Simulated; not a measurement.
# ZnS (P6_3mc): from the listed cell to zero pressure, part 2 of 3

Aim: the volume at which the pressure of ZnS (P6_3mc) vanishes.

DFT r²SCAN, scalar-relativistic, plane waves, PAW. The steps go on from the part before.

## Step 3: Another level, run 2

input.yaml

```yaml
crystal:
  lattice:
    - [3.8462887776, 0.0, 0.0]
    - [-1.9231443888, 3.3309837917, 0.0]
    - [0.0, 0.0, 6.3032578931]
  atoms:
    - { symbol: Zn, position: [0.3333333333, 0.6666666667, 0.0051961167] }
    - { symbol: Zn, position: [0.6666666667, 0.3333333333, 0.5051961167] }
    - { symbol: S, position: [0.3333333333, 0.6666666667, 0.3798038833] }
    - { symbol: S, position: [0.6666666667, 0.3333333333, 0.8798038833] }
basis:
  ecutwfc: 500
  ecutrho_ratio: 4
kpoints:
  mp_grid: { grid: [6, 6, 4] }
hamiltonian:
  xc: r2scan
scf:
  occupations: { method: gaussian, width: 0.05 }
output:
  forces: true
  stress: true
  eigenvalues: true
relax:
  f_tol: 0.02
  max_steps: 40
  cell: { stress_tol: 0.2, fix: [volume] }
```

Started as:

```
dft run input.yaml --threads 1 --pin off --max-ram 2560MiB --backend cpu --events-out ev --progress --plain --runs-dir out
```

Output:

```text
Warning: RAYON_NUM_THREADS=1 ignored (pool sized by the plan → 1); use --threads N
Engine: dft, x86_64-unknown-linux-gnu
Pseudopotentials: kind: paw
Pseudopotential: Zn, paw, valence charge 12, recommended cutoff 500 eV (meta_gga), Zn.paw
Pseudopotential: S, paw, valence charge 6, recommended cutoff 500 eV (meta_gga), S.paw
Functional definition: r2SCAN
  parameter k0 = 0.174
  parameter k1 = 0.065
  parameter a1 = 4.9479
  exchange = r2scan_x(k0 = k0, k1 = k1, a1 = a1)
  correlation = r2scan_c
Crystal: 4 atoms, lattice volume = 80.757 Å³
Basis set: ecut = 500 eV, 2021 PW (Γ), exchange–correlation on 120×120×192 points (64 copies of the dense FFT grid, shifted against one another)
Bands: 22, of which v1, the nominal top of the filled ones, is band 18 counted from 1 (17 counted from 0)
Symmetry: 12 space group operations
Space group: P63mc (ITA 186), of the structure as read, at distance tolerance 4.3e-5 Å
k-points: 21 of 144 (time reversal used)
Non-local potential: Zn, projectors of the file, l = 0: 2, l = 1: 2, l = 2: 3, l = 3: 1
Non-local potential: S, projectors of the file, l = 0: 2, l = 1: 2, l = 2: 2
PAW form: soft (Blöchl's): semilocal exchange-correlation on the pseudo side does not see the compensation charge
PAW frozen core: Zn, regenerated for the run's functional (the file was generated under x = pbe(κ = 0.804, μ = 0.2195149727645171), c = pbe(β = 0.06672455060314922))
PAW frozen core: S, regenerated for the run's functional (the file was generated under x = pbe(κ = 0.804, μ = 0.2195149727645171), c = pbe(β = 0.06672455060314922))
PAW one-centre angular grid: Zn, 590 points (default); XC on 261 of its mesh's 2673 points in the sphere
PAW one-centre angular grid: S, 302 points (default); XC on 160 Gauss nodes
Initial density: superposition of atomic densities (neutral atoms: chi_scale 0, normalization atom), corrected by the library's trained network
Initial wavefunctions: pseudopotential atomic-orbital guess
Functional: x = r2scan, c = r2scan; τ floored in thin density (d = 2e-4 eV/Å³)
SCF iter   1: F=—  HF=-8466.877077 eV  |F-HF|=—  |Δ(HF+E_count)|=         —  Δρ=1.54e-2  dr2=9.35e-2  dr2_τ=1.20e-2  ethr=1.77e-3  ⟨swp⟩=6.0  Hψ=2218  notcnv=0
preconditioner: auto → Resta (q_TF=auto, 2.385 Å⁻¹)  ε∞=5.8  [insulator: Δε(μ)=2.621 eV  Ē_g=11.320 eV  σ=0.050 eV  W_gap=1.00  n_scr=22 (ndim 8)  ℏωp=24.8 eV  f_vac=0.044  D(μ)=0.00/eV (n_scr^D=0)  ε∞_Penn≈5.8]
SCF iter   2: F=—  HF=-8466.874730 eV  |F-HF|=—  |Δ(HF+E_count)|=   2.35e-3  Δρ=2.39e-3  dr2=2.88e-3  dr2_τ=5.22e-4  ethr=2.60e-4  ⟨swp⟩=2.2  Hψ=1061  notcnv=0
SCF iter   3: F=—  HF=-8466.871510 eV  |F-HF|=—  |Δ(HF+E_count)|=   3.22e-3  Δρ=3.24e-3  dr2=3.94e-3  dr2_τ=2.85e-5  ethr=8.01e-6  ⟨swp⟩=2.0  Hψ=876  notcnv=0
SCF iter   4: F=—  HF=-8466.871213 eV  |F-HF|=—  |Δ(HF+E_count)|=   2.97e-4  Δρ=7.10e-4  dr2=2.17e-4  dr2_τ=6.98e-6  ethr=8.01e-6  ⟨swp⟩=2.0  Hψ=707  notcnv=0
SCF iter   5: F=—  HF=-8466.871250 eV  |F-HF|=—  |Δ(HF+E_count)|=   3.76e-5  Δρ=1.62e-4  dr2=1.71e-5  dr2_τ=4.82e-7  ethr=6.03e-7  ⟨swp⟩=2.0  Hψ=841  notcnv=0
SCF iter   6: F=—  HF=-8466.871255 eV  |F-HF|=—  |Δ(HF+E_count)|=   4.92e-6  Δρ=4.23e-5  dr2=9.15e-7  dr2_τ=5.71e-9  ethr=4.75e-8  ⟨swp⟩=2.0  Hψ=840  notcnv=0
SCF iter   7: F=-8466.871256 eV  HF=-8466.871256 eV  |F-HF|=1.29e-8  |Δ(HF+E_count)|=   4.62e-7  Δρ=5.85e-6  dr2=3.03e-8  dr2_τ=7.11e-10  ethr=2.78e-10  ⟨swp⟩=6.0  Hψ=2389  notcnv=0
SCF 1 converged in 7 iterations: F = -8466.871256 eV  dr2 = 3.03e-8
relax step   1: F+E_penalty+E_count = -8466.87125560 eV  Δ(F+E_penalty+E_count) = +0.000e0 eV  max|allowed force component| = 3.415e-4 eV/Å  Δτ_max = 0.0000 Å  P = -2.210 GPa  Ω = 80.757 Å³  fix = [volume]  reactions: volume -2.210 GPa  (7 SCF iters, dr2 threshold 1.00e-7 eV, accepted)
Initial density: handed on by an earlier stage of this run
Initial wavefunctions: pseudopotential atomic-orbital guess (no wavefunctions were taken with the density)
iter 1 solved again at ethr=1.74e-7 eV; its pass at ethr=3.10e-3 eV (dr2=6.27e-5 eV) is discarded
SCF iter   1: F=—  HF=-8466.871253 eV  |F-HF|=—  |Δ(HF+E_count)|=         —  Δρ=5.57e-6  dr2=2.89e-8  dr2_τ=5.74e-10  ethr=1.74e-7  ⟨swp⟩=3.0  Hψ=3549  notcnv=0
eigensolver tolerance schedule: the retry pair's looser diagonalisation over-reported the residual by 2172.20 of it (diagonalisation noise at 0.14 of the residual, at the tolerance the schedule requests for it); recorded, not acted on — ethr = c·dr2/N_el stays at c = 1.0e-1
preconditioner: auto → Resta (q_TF=auto, 2.385 Å⁻¹)  ε∞=6.0  [insulator: Δε(μ)=2.639 eV  Ē_g=11.139 eV  σ=0.050 eV  W_gap=1.00  n_scr=22 (ndim 8)  ℏωp=24.8 eV  f_vac=0.042  D(μ)=0.00/eV (n_scr^D=0)  ε∞_Penn≈6.0]
SCF iter   2: F=—  HF=-8466.871256 eV  |F-HF|=—  |Δ(HF+E_count)|=   2.82e-6  Δρ=3.76e-6  dr2=1.35e-8  dr2_τ=1.81e-10  ethr=8.02e-11  ⟨swp⟩=3.1  Hψ=1065  notcnv=0
SCF iter   3: F=—  HF=-8466.871256 eV  |F-HF|=—  |Δ(HF+E_count)|=   1.01e-8  Δρ=2.60e-6  dr2=2.82e-9  dr2_τ=9.33e-11  ethr=3.75e-11  ⟨swp⟩=2.0  Hψ=840  notcnv=0
SCF iter   4: F=-8466.871256 eV  HF=-8466.871256 eV  |F-HF|=5.64e-11  |Δ(HF+E_count)|=   1.16e-9  Δρ=7.50e-7  dr2=5.32e-10  dr2_τ=2.11e-11  ethr=1.78e-12  ⟨swp⟩=3.3  Hψ=2051  notcnv=0
SCF 2 converged in 4 iterations: F = -8466.871256 eV  dr2 = 5.32e-10
relax step   2: F+E_penalty+E_count = -8466.87125560 eV  Δ(F+E_penalty+E_count) = -5.723e-9 eV  max|allowed force component| = 3.474e-4 eV/Å  Δτ_max = 0.0000 Å  P = -2.210 GPa  Ω = 80.757 Å³  fix = [volume]  reactions: volume -2.210 GPa  stress off target by 1.29e-2 GPa on what of the cell is left free  SCF on the basis re-selected at this cell (its energy is not comparable with the rows above)  (4 SCF iters)
basis re-selected at this cell: Δ(F+E_penalty+E_count) = -5.723e-9 eV, ΔP = +0.000 GPa vs the last step (what re-selecting the basis moved, of the pressure what is left beyond the Pulay correction that the steps carried, after the strain that the cell walked since its last selection, with what the two solves' SCF thresholds leave and, on support functions, any second-order correction that the steps lacked; it is no measure of the basis error at this ecutwfc). This SCF's stress stands 1.29e-2 GPa from its target on what of the cell is left free (relax.cell.stress_tol is 2.00e-1 GPa) and its largest allowed force component is 3.47e-4 eV/Å (relax.f_tol is 2.00e-2 eV/Å): within both
SCF converged after 4 iterations
Free energy (F): -8466.871256 eV
Harris-Foulkes:  -8466.871256 eV  (|F-HF|=5.64e-11)
Internal energy: -8466.871256 eV  (E = F + TS)
E sigma→0 (E₀):  -8466.871256 eV
Fermi energy:    6.548082 eV
--- Per-component energies (eV) ---
  E_band       = -12.992814
  E_kinetic    = 473.574551
  E_local      = -4129.394678  (includes V_loc(G=0)·N_el)
  E_nonlocal   = 1293.853223
  E_hartree    = 1731.548646
  E_xc         = -430.637054
  E_vxc        = -295.134882  (∫ρ·V_xc dr)
  E_paw        = -4920.699155  (= ΣΔE_a)
  E_vpaw       = -833.593638  (= ΣTr[D̂ρ^β])
  E_aug_tail   = -0.000128  (compensation charges beyond the density's cutoff)
  E_vtau       = 14.605390  (kinetic-family band-sum trace: ∫τ·v_τ [+ j·A + Jᵃ·Aᵃ] dr)
  E_ewald      = -2484.531889
  E_core_change = -0.584771  (= ΣΔE_core)
  E_smearing   = -0.000000  (= −TS)
  E_closure    = -0.000000  (closes the sum)
  Σ components = -8466.871256   (vs F -8466.871256, Δ=0.00e0)
--- Forces (eV/Å), atoms counted from 1 ---
  atom   1  Zn     0.00000000    -0.00000000    -0.00034795
  atom   2  Zn    -0.00000000     0.00000000    -0.00034795
  atom   3  S      0.00000000    -0.00000000     0.00034678
  atom   4  S     -0.00000000     0.00000000     0.00034678
  max |Σ_I F_I| component: 2.35e-6 eV/Å
--- Stress (GPa, compression-positive) ---
       -2.215940      -0.000000      -0.000000
        0.000000      -2.215940       0.000000
       -0.000000       0.000000      -2.196657
  P = ⅓ Tr σ = -2.2095 GPa (-22.095 kbar)
--- Band table (eV; the first three rows and the last of 21) ---
  k-point 0: bands = ["-8.3068", "-7.3977", "-1.1848", "-1.1727", "-1.1727", "-1.0879", "-1.0879", "-0.7181", "-0.7181", "-0.6466", "-0.6466", "-0.4930", "-0.0329", "4.3504", "4.3504", "5.1548", "5.2284", "5.2284", "7.8671", "8.7727", "12.0205", "12.0205"]
  k-point 1: bands = ["-8.1908", "-7.5514", "-1.1863", "-1.1637", "-1.1637", "-1.1040", "-1.1040", "-0.9157", "-0.7052", "-0.7052", "-0.6544", "-0.6544", "0.8871", "4.1027", "4.4702", "4.4702", "5.0899", "5.0899", "8.7342", "8.9293", "11.9752", "12.1113"]
  k-point 2: bands = ["-7.8895", "-7.8895", "-1.1415", "-1.1415", "-1.1373", "-1.1373", "-1.1373", "-1.1373", "-0.6772", "-0.6772", "-0.6772", "-0.6772", "2.4107", "2.4107", "4.7708", "4.7708", "4.7708", "4.7708", "9.2304", "9.2304", "12.4675", "12.4675"]
  k-point 20: bands = ["-7.1601", "-7.1601", "-1.0314", "-1.0314", "-1.0035", "-1.0035", "-0.7880", "-0.7880", "-0.7172", "-0.7172", "-0.3675", "-0.3675", "0.5510", "0.5510", "2.2383", "2.2383", "3.9025", "3.9025", "10.1753", "10.1753", "11.9312", "11.9312"]
--- Relaxed structure (1 steps of the walk, 1 accepted, 1 SCFs on fresh bases) ---
  F+E_penalty+E_count = -8466.87125560 eV   max|allowed force component| = 3.474e-4 eV/Å   (the final SCF, on the basis selected at the relaxed cell)
  cell:  # Å, volume = 80.7569 Å³
    - [3.846288777604275, 0.0, 0.0]
    - [-1.9231443888021376, 3.3309837916962977, 0.0]
    - [0.0, 0.0, 6.3032578931]
  atoms:
    - { symbol: Zn, position: [0.3333333333333333, 0.6666666666666666, 0.0051961167] }
    - { symbol: Zn, position: [0.6666666666666665, 0.3333333333333333, 0.5051961167] }
    - { symbol: S, position: [0.3333333333333333, 0.6666666666666666, 0.3798038833] }
    - { symbol: S, position: [0.6666666666666665, 0.3333333333333333, 0.8798038833] }
```

Run time: 27 s. Hardware: 1 thread of Intel Xeon at 2.50GHz (Skylake/Cascade Lake), shared host; peak memory 0.53 GiB.

How the relaxation went:

| step | energy from step 1 (meV/atom) | largest force component (eV/Å) | pressure (GPa) | volume (Å³/atom) |
| --- | --- | --- | --- | --- |
| 1 | 0.0 | 0.000 | -2.21 | 20.189 |
| 2 | 0.0 | 0.000 | -2.21 | 20.189 |

Step 1 is the start. Step 2 repeats the geometry before it on a plane-wave basis chosen anew for the final cell, which leaves the energy as it was. The run keeps the 12 symmetry operations that it found, so it can't reach a distortion that breaks them.

Result: volume 20.189 Å³/atom, pressure -2.21 GPa, mesh gap 2.64 eV.

## Step 4: Next volume, run 3

input.yaml, as its differences from that of step 3:

```diff
@@ -2,5 +2,5 @@
   lattice:
-    - [3.8462887776, 0.0, 0.0]
-    - [-1.9231443888, 3.3309837917, 0.0]
-    - [0.0, 0.0, 6.3032578931]
+    - [3.827309902, 0.0, 0.0]
+    - [-1.913654951, 3.3145476033, 0.0]
+    - [0.0, 0.0, 6.2721555098]
   atoms:
@@ -24,4 +24,4 @@
 relax:
-  f_tol: 0.02
+  f_tol: 0.01
   max_steps: 40
-  cell: { stress_tol: 0.2, fix: [volume] }
+  cell: { stress_tol: 0.1, fix: [volume] }
```

Started as:

```
dft run input.yaml --threads 1 --pin off --max-ram 2560MiB --backend cpu --events-out ev --progress --plain --runs-dir out
```

Output:

```text
Warning: RAYON_NUM_THREADS=1 ignored (pool sized by the plan → 1); use --threads N
Engine: dft, x86_64-unknown-linux-gnu
Pseudopotentials: kind: paw
Pseudopotential: Zn, paw, valence charge 12, recommended cutoff 500 eV (meta_gga), Zn.paw
Pseudopotential: S, paw, valence charge 6, recommended cutoff 500 eV (meta_gga), S.paw
Functional definition: r2SCAN
  parameter k0 = 0.174
  parameter k1 = 0.065
  parameter a1 = 4.9479
  exchange = r2scan_x(k0 = k0, k1 = k1, a1 = a1)
  correlation = r2scan_c
Crystal: 4 atoms, lattice volume = 79.567 Å³
Basis set: ecut = 500 eV, 1985 PW (Γ), exchange–correlation on 120×120×192 points (64 copies of the dense FFT grid, shifted against one another)
Bands: 22, of which v1, the nominal top of the filled ones, is band 18 counted from 1 (17 counted from 0)
Symmetry: 12 space group operations
Space group: P63mc (ITA 186), of the structure as read, at distance tolerance 4.3e-5 Å
k-points: 21 of 144 (time reversal used)
Non-local potential: Zn, projectors of the file, l = 0: 2, l = 1: 2, l = 2: 3, l = 3: 1
Non-local potential: S, projectors of the file, l = 0: 2, l = 1: 2, l = 2: 2
PAW form: soft (Blöchl's): semilocal exchange-correlation on the pseudo side does not see the compensation charge
PAW frozen core: Zn, regenerated for the run's functional (the file was generated under x = pbe(κ = 0.804, μ = 0.2195149727645171), c = pbe(β = 0.06672455060314922))
PAW frozen core: S, regenerated for the run's functional (the file was generated under x = pbe(κ = 0.804, μ = 0.2195149727645171), c = pbe(β = 0.06672455060314922))
PAW one-centre angular grid: Zn, 590 points (default); XC on 261 of its mesh's 2673 points in the sphere
PAW one-centre angular grid: S, 302 points (default); XC on 160 Gauss nodes
Initial density: superposition of atomic densities (neutral atoms: chi_scale 0, normalization atom), corrected by the library's trained network
Initial wavefunctions: pseudopotential atomic-orbital guess
Functional: x = r2scan, c = r2scan; τ floored in thin density (d = 2e-4 eV/Å³)
SCF iter   1: F=—  HF=-8466.888366 eV  |F-HF|=—  |Δ(HF+E_count)|=         —  Δρ=1.55e-2  dr2=9.39e-2  dr2_τ=1.27e-2  ethr=1.77e-3  ⟨swp⟩=5.8  Hψ=2188  notcnv=0
preconditioner: auto → Resta (q_TF=auto, 2.390 Å⁻¹)  ε∞=5.8  [insulator: Δε(μ)=2.691 eV  Ē_g=11.388 eV  σ=0.050 eV  W_gap=1.00  n_scr=22 (ndim 8)  ℏωp=25.0 eV  f_vac=0.040  D(μ)=0.00/eV (n_scr^D=0)  ε∞_Penn≈5.8]
SCF iter   2: F=—  HF=-8466.887356 eV  |F-HF|=—  |Δ(HF+E_count)|=   1.01e-3  Δρ=2.40e-3  dr2=2.83e-3  dr2_τ=5.27e-4  ethr=2.61e-4  ⟨swp⟩=2.3  Hψ=1063  notcnv=0
SCF iter   3: F=—  HF=-8466.884070 eV  |F-HF|=—  |Δ(HF+E_count)|=   3.29e-3  Δρ=3.26e-3  dr2=3.93e-3  dr2_τ=2.85e-5  ethr=7.86e-6  ⟨swp⟩=2.0  Hψ=879  notcnv=0
SCF iter   4: F=—  HF=-8466.883771 eV  |F-HF|=—  |Δ(HF+E_count)|=   2.99e-4  Δρ=6.97e-4  dr2=2.06e-4  dr2_τ=7.02e-6  ethr=7.86e-6  ⟨swp⟩=2.0  Hψ=731  notcnv=0
SCF iter   5: F=—  HF=-8466.883805 eV  |F-HF|=—  |Δ(HF+E_count)|=   3.41e-5  Δρ=1.60e-4  dr2=1.61e-5  dr2_τ=4.83e-7  ethr=5.73e-7  ⟨swp⟩=2.0  Hψ=840  notcnv=0
SCF iter   6: F=—  HF=-8466.883815 eV  |F-HF|=—  |Δ(HF+E_count)|=   9.70e-6  Δρ=4.16e-5  dr2=8.90e-7  dr2_τ=5.25e-9  ethr=4.48e-8  ⟨swp⟩=2.0  Hψ=840  notcnv=0
SCF iter   7: F=-8466.883815 eV  HF=-8466.883815 eV  |F-HF|=1.21e-8  |Δ(HF+E_count)|=   4.35e-7  Δρ=5.68e-6  dr2=2.71e-8  dr2_τ=6.19e-10  ethr=2.78e-10  ⟨swp⟩=6.0  Hψ=2361  notcnv=0
SCF 1 converged in 7 iterations: F = -8466.883815 eV  dr2 = 2.71e-8
relax step   1: F+E_penalty+E_count = -8466.88381512 eV  Δ(F+E_penalty+E_count) = +0.000e0 eV  max|allowed force component| = 2.716e-3 eV/Å  Δτ_max = 0.0000 Å  P = -1.158 GPa  Ω = 79.567 Å³  fix = [volume]  reactions: volume -1.158 GPa  (7 SCF iters, dr2 threshold 1.00e-7 eV, accepted)
Initial density: handed on by an earlier stage of this run
Initial wavefunctions: pseudopotential atomic-orbital guess (no wavefunctions were taken with the density)
iter 1 solved again at ethr=1.85e-7 eV; its pass at ethr=3.10e-3 eV (dr2=6.67e-5 eV) is discarded
SCF iter   1: F=—  HF=-8466.883814 eV  |F-HF|=—  |Δ(HF+E_count)|=         —  Δρ=5.43e-6  dr2=2.57e-8  dr2_τ=4.79e-10  ethr=1.85e-7  ⟨swp⟩=3.0  Hψ=3523  notcnv=0
eigensolver tolerance schedule: the retry pair's looser diagonalisation over-reported the residual by 2599.24 of it (diagonalisation noise at 0.18 of the residual, at the tolerance the schedule requests for it); recorded, not acted on — ethr = c·dr2/N_el stays at c = 1.0e-1
preconditioner: auto → Resta (q_TF=auto, 2.390 Å⁻¹)  ε∞=6.0  [insulator: Δε(μ)=2.709 eV  Ē_g=11.206 eV  σ=0.050 eV  W_gap=1.00  n_scr=22 (ndim 8)  ℏωp=25.0 eV  f_vac=0.039  D(μ)=0.00/eV (n_scr^D=0)  ε∞_Penn≈6.0]
SCF iter   2: F=—  HF=-8466.883815 eV  |F-HF|=—  |Δ(HF+E_count)|=   1.39e-6  Δρ=3.71e-6  dr2=1.23e-8  dr2_τ=1.80e-10  ethr=7.13e-11  ⟨swp⟩=3.4  Hψ=1085  notcnv=0
SCF iter   3: F=—  HF=-8466.883815 eV  |F-HF|=—  |Δ(HF+E_count)|=   9.96e-9  Δρ=3.12e-6  dr2=3.88e-9  dr2_τ=1.22e-10  ethr=3.41e-11  ⟨swp⟩=2.0  Hψ=840  notcnv=0
SCF iter   4: F=—  HF=-8466.883815 eV  |F-HF|=—  |Δ(HF+E_count)|=   2.01e-9  Δρ=9.22e-7  dr2=6.22e-10  dr2_τ=3.40e-11  ethr=1.08e-11  ⟨swp⟩=2.0  Hψ=721  notcnv=0
SCF iter   5: F=-8466.883815 eV  HF=-8466.883815 eV  |F-HF|=5.46e-12  |Δ(HF+E_count)|=  2.91e-11  Δρ=4.02e-7  dr2=1.10e-10  dr2_τ=1.48e-12  ethr=1.00e-12  ⟨swp⟩=3.3  Hψ=1946  notcnv=0
SCF 2 converged in 5 iterations: F = -8466.883815 eV  dr2 = 1.10e-10
relax step   2: F+E_penalty+E_count = -8466.88381512 eV  Δ(F+E_penalty+E_count) = -4.798e-9 eV  max|allowed force component| = 2.712e-3 eV/Å  Δτ_max = 0.0000 Å  P = -1.158 GPa  Ω = 79.567 Å³  fix = [volume]  reactions: volume -1.158 GPa  stress off target by 2.81e-2 GPa on what of the cell is left free  SCF on the basis re-selected at this cell (its energy is not comparable with the rows above)  (5 SCF iters)
basis re-selected at this cell: Δ(F+E_penalty+E_count) = -4.798e-9 eV, ΔP = +0.000 GPa vs the last step (what re-selecting the basis moved, of the pressure what is left beyond the Pulay correction that the steps carried, after the strain that the cell walked since its last selection, with what the two solves' SCF thresholds leave and, on support functions, any second-order correction that the steps lacked; it is no measure of the basis error at this ecutwfc). This SCF's stress stands 2.81e-2 GPa from its target on what of the cell is left free (relax.cell.stress_tol is 1.00e-1 GPa) and its largest allowed force component is 2.71e-3 eV/Å (relax.f_tol is 1.00e-2 eV/Å): within both
SCF converged after 5 iterations
Free energy (F): -8466.883815 eV
Harris-Foulkes:  -8466.883815 eV  (|F-HF|=5.46e-12)
Internal energy: -8466.883815 eV  (E = F + TS)
E sigma→0 (E₀):  -8466.883815 eV
Fermi energy:    6.773487 eV
--- Per-component energies (eV) ---
  E_band       = -7.905621
  E_kinetic    = 474.353690
  E_local      = -4110.148004  (includes V_loc(G=0)·N_el)
  E_nonlocal   = 1293.595830
  E_hartree    = 1724.185026
  E_xc         = -431.098578
  E_vxc        = -295.776974  (∫ρ·V_xc dr)
  E_paw        = -4920.334679  (= ΣΔE_a)
  E_vpaw       = -832.930860  (= ΣTr[D̂ρ^β])
  E_aug_tail   = -0.000136  (compensation charges beyond the density's cutoff)
  E_vtau       = 14.630991  (kinetic-family band-sum trace: ∫τ·v_τ [+ j·A + Jᵃ·Aᵃ] dr)
  E_ewald      = -2496.852193
  E_core_change = -0.584771  (= ΣΔE_core)
  E_smearing   = -0.000000  (= −TS)
  E_closure    = -0.000000  (closes the sum)
  Σ components = -8466.883815   (vs F -8466.883815, Δ=0.00e0)
--- Forces (eV/Å), atoms counted from 1 ---
  atom   1  Zn     0.00000000    -0.00000000     0.00270937
  atom   2  Zn     0.00000000     0.00000000     0.00270937
  atom   3  S      0.00000000    -0.00000000    -0.00271380
  atom   4  S     -0.00000000     0.00000000    -0.00271380
  max |Σ_I F_I| component: 8.85e-6 eV/Å
--- Stress (GPa, compression-positive) ---
       -1.171718       0.000000      -0.000000
       -0.000000      -1.171718      -0.000000
        0.000000      -0.000000      -1.129634
  P = ⅓ Tr σ = -1.1577 GPa (-11.577 kbar)
--- Band table (eV; the first three rows and the last of 21) ---
  k-point 0: bands = ["-8.2215", "-7.2850", "-1.0501", "-1.0375", "-1.0375", "-0.9502", "-0.9502", "-0.5665", "-0.5665", "-0.4918", "-0.4918", "-0.3361", "0.0583", "4.5190", "4.5190", "5.3432", "5.4188", "5.4188", "8.1275", "8.9902", "12.1998", "12.1998"]
  k-point 1: bands = ["-8.1023", "-7.4439", "-1.0531", "-1.0283", "-1.0283", "-0.9668", "-0.9668", "-0.7859", "-0.5529", "-0.5529", "-0.5000", "-0.5000", "1.0164", "4.2820", "4.6417", "4.6417", "5.2767", "5.2767", "8.9955", "9.1496", "12.1629", "12.2907"]
  k-point 2: bands = ["-7.7925", "-7.7925", "-1.0117", "-1.0117", "-1.0012", "-1.0012", "-1.0012", "-1.0012", "-0.5238", "-0.5238", "-0.5238", "-0.5238", "2.5661", "2.5661", "4.9495", "4.9495", "4.9495", "4.9495", "9.4670", "9.4670", "12.6502", "12.6502"]
  k-point 20: bands = ["-7.0398", "-7.0398", "-0.8958", "-0.8958", "-0.8651", "-0.8651", "-0.6429", "-0.6429", "-0.5659", "-0.5659", "-0.2032", "-0.2032", "0.6688", "0.6688", "2.3592", "2.3592", "4.0599", "4.0599", "10.3869", "10.3869", "12.1180", "12.1180"]
--- Relaxed structure (1 steps of the walk, 1 accepted, 1 SCFs on fresh bases) ---
  F+E_penalty+E_count = -8466.88381512 eV   max|allowed force component| = 2.712e-3 eV/Å   (the final SCF, on the basis selected at the relaxed cell)
  cell:  # Å, volume = 79.5673 Å³
    - [3.8273099020070838, 0.0, 0.0]
    - [-1.9136549510035419, 3.314547603293865, 0.0]
    - [0.0, 0.0, 6.2721555098]
  atoms:
    - { symbol: Zn, position: [0.3333333333333332, 0.6666666666666664, 0.0051961167] }
    - { symbol: Zn, position: [0.6666666666666666, 0.3333333333333332, 0.5051961167] }
    - { symbol: S, position: [0.3333333333333332, 0.6666666666666664, 0.3798038833] }
    - { symbol: S, position: [0.6666666666666666, 0.3333333333333332, 0.8798038832999999] }
```

It took 36 s on 1 thread of Intel Xeon at 2.50GHz (Skylake/Cascade Lake), shared host; peak memory 0.53 GiB.

How the relaxation went:

| step | energy from step 1 (meV/atom) | largest force component (eV/Å) | pressure (GPa) | volume (Å³/atom) |
| --- | --- | --- | --- | --- |
| 1 | 0.0 | 0.003 | -1.16 | 19.892 |
| 2 | 0.0 | 0.003 | -1.16 | 19.892 |

Step 1 is the start. Step 2 repeats the geometry before it on a plane-wave basis chosen anew for the final cell, which leaves the energy as it was.

Read off: volume 19.892 Å³/atom, pressure -1.16 GPa, gap on the mesh 2.71 eV.

(Part 2 of 3 ends here.)
